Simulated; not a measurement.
# SnH2− (doublet): trial inputs and their diagnosis at a displaced geometry (v1)

3 inputs are run for SnH2− (doublet) as typed; the log has to tell whether the result can be used and what must change.

The runs use an electronic-structure code, Gaussian basis; the settings change from run to run.

14 further runs of the same task are left out: 4 that didn't finish, 10 set aside as unsound or not needed.

## 1. The geometry

The geometry is a PBE0/def2-TZVPD stationary point (not a proven minimum) with its atoms shifted at random (size 0.040 Å). No spin-orbit coupling is included. Elements past krypton take def2 core potentials.

3 atoms, charge -1, spin multiplicity 2.

Atoms are counted from 1 here; the program's logs count them from 0.

Bond lengths: Sn1–H2 1.801 Å, Sn1–H3 1.798 Å. Angles: H2–Sn1–H3 89.6°.

## 2. Try 1

The input, in.yaml:

```yaml
crystal:
  periodic: [false, false, false]
  atoms:
    - {symbol: Sn, position_ang: [-0.000387, -0.021315, 0.000542]}
    - {symbol: H, position_ang: [-0.001220, 1.225520, -1.298705]}
    - {symbol: H, position_ang: [0.046744, 1.284824, 1.234875]}
basis:
  gaussian: {orbitals: def2-mTZVP}
total_charge: -1
magnetization: {spin_polarized: false, initial_magnetization: 1}
hamiltonian: {pseudopotentials: {relativity: scalar}}
correlation: {method: fic_mrcisd_q, electrons: outside_noble_gas}
output: {forces: true}
```

Run with:

```bash
$ dft run in.yaml --threads 1 --pin off --events-out ev --progress --plain --max-ram 2393MiB
```

The log of the run:

```text
Error: this correlation method needs an active space: name one as the reference
```

It took 0.03 s on 1 thread of Arm Neoverse N1, shared host.

Diagnosis: The run was refused. This method needs an active space and has none. Cure: add an active_space block.

## 3. Try 2

The input, in.yaml:

```yaml
crystal:
  periodic: [false, false, false]
  atoms:
    - {symbol: Sn, position_ang: [-0.000387, -0.021315, 0.000542]}
    - {symbol: H, position_ang: [-0.001220, 1.225520, -1.298705]}
    - {symbol: H, position_ang: [0.046744, 1.284824, 1.234875]}
basis:
  gaussian: {orbitals: def2-SVP}
total_charge: -1
magnetization: {spin_polarized: false, initial_magnetization: 1}
correlation: {active_space: {ras: {orbitals: [3, 1, 23], electrons: 4, max_holes: 2, max_particles: 2}, fixed_orbitals: true}}
```

The command is unchanged.

The log of the run:

```text
Functional definition: HF
  name "HF"
  cite "Fock, Z. Phys. 61, 126 (1930) doi:10.1007/BF01340294"
  parent pbe
  exchange = exact_x
  correlation = 0
444 factors; integrals over basis functions are off by at most 5.4e-4 eV
mean field evaluation 1: about -5835.9787 eV, gradient 8.9e0 eV
mean field evaluation 2: about -5836.0065 eV, gradient 8.9e0 eV
mean field evaluation 4: about -5836.4058 eV, gradient 8.2e-1 eV
mean field evaluation 8: about -5836.4112 eV, gradient 7.9e-4 eV
mean field -5836.41120661 eV, -214.4841557812 hartree, gradient 6.2e-6 eV, S^2 0.750000; 0 other end points of the search recorded, 0 dependent functions left out
reference -5836.41120661 eV, -214.4841557812 hartree; 13, 12 occupied and 23, 24 virtual orbitals, 444 factors
Error: 4 electrons in 27 orbitals form no window around the highest filled level of the reference
```

Wall time 0.48 s (1 thread of Arm Neoverse N1, shared host).

What is wrong: The run stopped with an error. The electron count of the restricted space is wrong. Fix: count the correlated electrons again.

## 4. Try 3

The input, in.yaml:

```yaml
crystal:
  periodic: [false, false, false]
  atoms:
    - {symbol: Sn, position_ang: [-0.000387, -0.021315, 0.000542]}
    - {symbol: H, position_ang: [-0.001220, 1.225520, -1.298705]}
    - {symbol: H, position_ang: [0.046744, 1.284824, 1.234875]}
basis:
  gaussian: {orbitals: def2-TZVPP, fitting: {mean_field: def2-universal-jkfit}}
total_charge: -1
magnetization: {spin_polarized: false, initial_magnetization: 1}
correlation: {method: fci, electrons: all}
```

Same command.

The log of the run:

```text
Functional definition: HF
  name "HF"
  cite "Fock, Z. Phys. 61, 126 (1930) doi:10.1007/BF01340294"
  parent pbe
  exchange = exact_x
  correlation = 0
254 factors; integrals over basis functions are off by at most 1.2e0 eV
mean field evaluation 1: about -5836.1867 eV, gradient 1.1e1 eV
mean field evaluation 2: about -5836.6800 eV, gradient 5.5e0 eV
mean field evaluation 4: about -5836.7545 eV, gradient 2.5e-1 eV
mean field -5836.75492778 eV, -214.4967873015 hartree, gradient 1.4e-6 eV, S^2 0.750000; 0 other end points of the search recorded, 0 dependent functions left out
mean field evaluation 8: about -5836.2215 eV, gradient 8.1e0 eV
reference -5836.75492778 eV, -214.4967873015 hartree; 13, 12 occupied and 65, 66 virtual orbitals, 254 factors
Error: with its determinants' occupation strings, the run needs 8652189.63 GiB of memory, and 2.33 GiB are given
refused for memory
```

Wall time 1.2 s (1 thread of Arm Neoverse N1, shared host).

**Diagnosis.** The run was refused for memory. The method is too large for the memory allowed. Fix: freeze cores, shrink the basis or take a lower level.

## 5. Summary

```csv
try,level,ended,cause,time
1,'fic_mrcisd_q'/def2-mTZVP,refused,this method needs an active space and has none,0.03 s
2,CISD/def2-SVP,stopped by an error,the electron count of the restricted space is wrong,0.48 s
3,FCI/def2-TZVPP,out of memory,the method is too large for the memory allowed,1.2 s
```

1 refused, 1 stopped by an error, 1 out of memory.
